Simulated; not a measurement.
# Molecular dynamics of Na2SiSnCO7

input.yaml

```yaml
accuracy: low
crystal:
  lattice:
    - [5.351069, 0.0, 0.0]
    - [0.0, 6.704972, 0.0]
    - [-0.201526, 0.0, 9.194572]
  atoms:
    - { symbol: Na, position: [0.21983868, 1.00029992, 0.77776066] }
    - { symbol: Na, position: [0.23350432, 0.49796817, 0.75735961] }
    - { symbol: Na, position: [0.78017114, 0.48753748, 0.22779216] }
    - { symbol: Na, position: [0.77499575, 0.00129548, 0.23407923] }
    - { symbol: Si, position: [0.71177977, 0.74733881, 0.57904302] }
    - { symbol: Si, position: [0.29297653, 0.25815309, 0.42172112] }
    - { symbol: Sn, position: [0.80436532, 0.25468147, 0.63674413] }
    - { symbol: Sn, position: [0.20082547, 0.75445895, 0.36264935] }
    - { symbol: C, position: [0.7206537, 0.25851902, 0.92306302] }
    - { symbol: C, position: [0.27056236, 0.7560475, 0.0885886] }
    - { symbol: O, position: [0.29777034, 0.74542404, 0.95259404] }
    - { symbol: O, position: [0.93942997, 0.2617588, 0.86541146] }
    - { symbol: O, position: [0.54069145, 0.24076333, 0.82608463] }
    - { symbol: O, position: [0.79857557, 0.94790617, 0.66275986] }
    - { symbol: O, position: [0.79499155, 0.54226233, 0.6626386] }
    - { symbol: O, position: [0.16311148, 0.24067402, 0.57994309] }
    - { symbol: O, position: [0.40063465, 0.73715136, 0.56332779] }
    - { symbol: O, position: [0.60578956, 0.24709125, 0.44352095] }
    - { symbol: O, position: [0.84950754, 0.74680345, 0.42212764] }
    - { symbol: O, position: [0.19366163, 0.45371694, 0.3328457] }
    - { symbol: O, position: [0.19731248, 0.06197759, 0.33525366] }
    - { symbol: O, position: [0.46775551, 0.75375566, 0.18018499] }
    - { symbol: O, position: [0.04891723, 0.77144689, 0.14654322] }
    - { symbol: O, position: [0.68364562, 0.263972, 0.05846924] }
basis:
  ecutwfc: 420.0
kpoints:
  mp_grid: { grid: [2, 2, 1] }
hamiltonian:
  xc: pbe
scf:
  occupations: { method: fermi_dirac, width: 0.05 }
  lower_state_search: "off"
md:
  timestep: 1
  n_steps: 190
  ensemble: nvt_nose_hoover
  temperature: 650.0
  initial_velocities: maxwell_boltzmann
  seed: 66003
  nose_hoover: { tau: 50.0, chain_length: 1 }
```

Launched with:

```bash
$ dft run input.yaml --threads 1 --pin off --max-ram 3072MiB --backend cpu --events-out ev --progress --plain --runs-dir out
```

It goes on from the last frame of an earlier run, with new velocities.

Output, in part (step lines):

```
md step     0: t =     0.00 fs  T =   650.0 K  F+E_penalty+E_count = -27723.30312368 eV  E_kin = 1.932437 eV  conserved = -27721.37068670 eV  (9 SCF iters)
md step     1: t =     1.00 fs  T =   653.5 K  F+E_penalty+E_count = -27723.31424425 eV  E_kin = 1.942840 eV  conserved = -27721.37140299 eV  (9 SCF iters)
md step     2: t =     2.00 fs  T =   637.8 K  F+E_penalty+E_count = -27723.26739132 eV  E_kin = 1.896277 eV  conserved = -27721.37110926 eV  (9 SCF iters)
md step     3: t =     3.00 fs  T =   605.4 K  F+E_penalty+E_count = -27723.16945043 eV  E_kin = 1.799907 eV  conserved = -27721.36956724 eV  (9 SCF iters)
md step     4: t =     4.00 fs  T =   564.7 K  F+E_penalty+E_count = -27723.04599652 eV  E_kin = 1.678879 eV  conserved = -27721.36726537 eV  (8 SCF iters)
md step     5: t =     5.00 fs  T =   527.5 K  F+E_penalty+E_count = -27722.93319286 eV  E_kin = 1.568233 eV  conserved = -27721.36539185 eV  (5 SCF iters)
md step     6: t =     6.00 fs  T =   503.2 K  F+E_penalty+E_count = -27722.86001684 eV  E_kin = 1.495963 eV  conserved = -27721.36498210 eV  (4 SCF iters)
md step     7: t =     7.00 fs  T =   494.1 K  F+E_penalty+E_count = -27722.83320575 eV  E_kin = 1.468896 eV  conserved = -27721.36598349 eV  (4 SCF iters)
[... lines left out ...]
md step   190: t =   190.00 fs  T =   945.7 K  F+E_penalty+E_count = -27721.50686486 eV  E_kin = 2.811604 eV  conserved = -27721.36407141 eV  (9 SCF iters)
```

The steps, from the saved trajectory:

```json
{"time (fs)": "0.0", "T (K)": "650", "potential energy less start (eV)": "0.000", "conserved less start (meV/atom)": "0.00"}
{"time (fs)": "6.0", "T (K)": "503", "potential energy less start (eV)": "0.443", "conserved less start (meV/atom)": "0.24"}
{"time (fs)": "12.0", "T (K)": "499", "potential energy less start (eV)": "0.461", "conserved less start (meV/atom)": "0.14"}
{"time (fs)": "18.0", "T (K)": "550", "potential energy less start (eV)": "0.328", "conserved less start (meV/atom)": "0.15"}
{"time (fs)": "24.0", "T (K)": "590", "potential energy less start (eV)": "0.237", "conserved less start (meV/atom)": "0.06"}
{"time (fs)": "30.0", "T (K)": "484", "potential energy less start (eV)": "0.587", "conserved less start (meV/atom)": "0.14"}
{"time (fs)": "36.0", "T (K)": "425", "potential energy less start (eV)": "0.800", "conserved less start (meV/atom)": "0.18"}
{"time (fs)": "42.0", "T (K)": "470", "potential energy less start (eV)": "0.711", "conserved less start (meV/atom)": "0.06"}
{"time (fs)": "48.0", "T (K)": "401", "potential energy less start (eV)": "0.980", "conserved less start (meV/atom)": "0.25"}
{"time (fs)": "54.0", "T (K)": "463", "potential energy less start (eV)": "0.866", "conserved less start (meV/atom)": "0.13"}
{"time (fs)": "60.0", "T (K)": "502", "potential energy less start (eV)": "0.841", "conserved less start (meV/atom)": "0.21"}
{"time (fs)": "66.0", "T (K)": "557", "potential energy less start (eV)": "0.793", "conserved less start (meV/atom)": "0.12"}
{"time (fs)": "72.0", "T (K)": "542", "potential energy less start (eV)": "0.954", "conserved less start (meV/atom)": "0.11"}
{"time (fs)": "78.0", "T (K)": "575", "potential energy less start (eV)": "0.990", "conserved less start (meV/atom)": "0.22"}
{"time (fs)": "84.0", "T (K)": "677", "potential energy less start (eV)": "0.841", "conserved less start (meV/atom)": "0.14"}
{"time (fs)": "90.0", "T (K)": "640", "potential energy less start (eV)": "1.115", "conserved less start (meV/atom)": "0.27"}
{"time (fs)": "96.0", "T (K)": "695", "potential energy less start (eV)": "1.114", "conserved less start (meV/atom)": "0.20"}
{"time (fs)": "102.0", "T (K)": "704", "potential energy less start (eV)": "1.253", "conserved less start (meV/atom)": "0.25"}
{"time (fs)": "108.0", "T (K)": "651", "potential energy less start (eV)": "1.577", "conserved less start (meV/atom)": "0.26"}
{"time (fs)": "114.0", "T (K)": "514", "potential energy less start (eV)": "2.120", "conserved less start (meV/atom)": "0.32"}
{"time (fs)": "120.0", "T (K)": "550", "potential energy less start (eV)": "2.140", "conserved less start (meV/atom)": "0.35"}
{"time (fs)": "126.0", "T (K)": "794", "potential energy less start (eV)": "1.584", "conserved less start (meV/atom)": "0.23"}
{"time (fs)": "132.0", "T (K)": "787", "potential energy less start (eV)": "1.810", "conserved less start (meV/atom)": "0.38"}
{"time (fs)": "138.0", "T (K)": "899", "potential energy less start (eV)": "1.657", "conserved less start (meV/atom)": "0.30"}
{"time (fs)": "144.0", "T (K)": "1086", "potential energy less start (eV)": "1.292", "conserved less start (meV/atom)": "0.37"}
{"time (fs)": "150.0", "T (K)": "1147", "potential energy less start (eV)": "1.263", "conserved less start (meV/atom)": "0.21"}
{"time (fs)": "156.0", "T (K)": "860", "potential energy less start (eV)": "2.198", "conserved less start (meV/atom)": "0.57"}
{"time (fs)": "162.0", "T (K)": "1001", "potential energy less start (eV)": "1.806", "conserved less start (meV/atom)": "0.23"}
{"time (fs)": "168.0", "T (K)": "907", "potential energy less start (eV)": "2.090", "conserved less start (meV/atom)": "0.39"}
{"time (fs)": "174.0", "T (K)": "783", "potential energy less start (eV)": "2.425", "conserved less start (meV/atom)": "0.41"}
{"time (fs)": "180.0", "T (K)": "747", "potential energy less start (eV)": "2.490", "conserved less start (meV/atom)": "0.33"}
{"time (fs)": "186.0", "T (K)": "807", "potential energy less start (eV)": "2.263", "conserved less start (meV/atom)": "0.46"}
```

The run went to its last step. The conserved energy stayed within 0.58 meV per atom of its start (net change 0.28 meV per atom), so the integration is sound. The mean temperature of the second half is 25 % above the set value. A run of 0.19 ps of so small a system gives no equilibrium averages. Limits of this set-up: coarse k mesh, low accuracy level.

Mean squared displacements from the first frame to the last, about the centre of mass: Na 0.39 Å², Si 0.06 Å², Sn 0.05 Å², C 0.14 Å², O 0.11 Å².

Last frame:

```xyz
24
Lattice="5.3511 0.0000 0.0000 0.0000 6.7050 0.0000 -0.2015 0.0000 9.1946" Properties=species:S:1:pos:R:3
Na 1.268 6.293 6.814
Na 1.287 3.272 7.632
Na 3.785 3.608 1.920
Na 3.583 0.445 2.153
Si 3.729 4.783 5.323
Si 1.596 1.769 4.093
Sn 4.276 1.518 5.917
Sn 0.912 5.219 3.249
C 3.769 1.510 8.379
C 1.319 5.502 0.704
O 1.357 5.293 8.621
O 4.979 1.388 7.846
O 2.791 1.421 7.481
O 4.218 6.080 6.236
O 3.925 3.485 6.238
O 0.864 1.707 5.574
O 2.024 5.031 5.056
O 3.225 1.537 4.159
O 4.383 4.806 3.723
O 1.513 3.003 2.989
O 0.879 0.557 3.209
O 2.256 5.365 1.703
O 0.128 5.690 1.144
O 3.671 1.636 0.406
```

Time of the run: 15 min on 1 thread of Intel(R) Xeon(R) CPU @ 2.80GHz (Skylake/Cascade Lake), with other jobs on the host, peak memory 0.75 GiB.
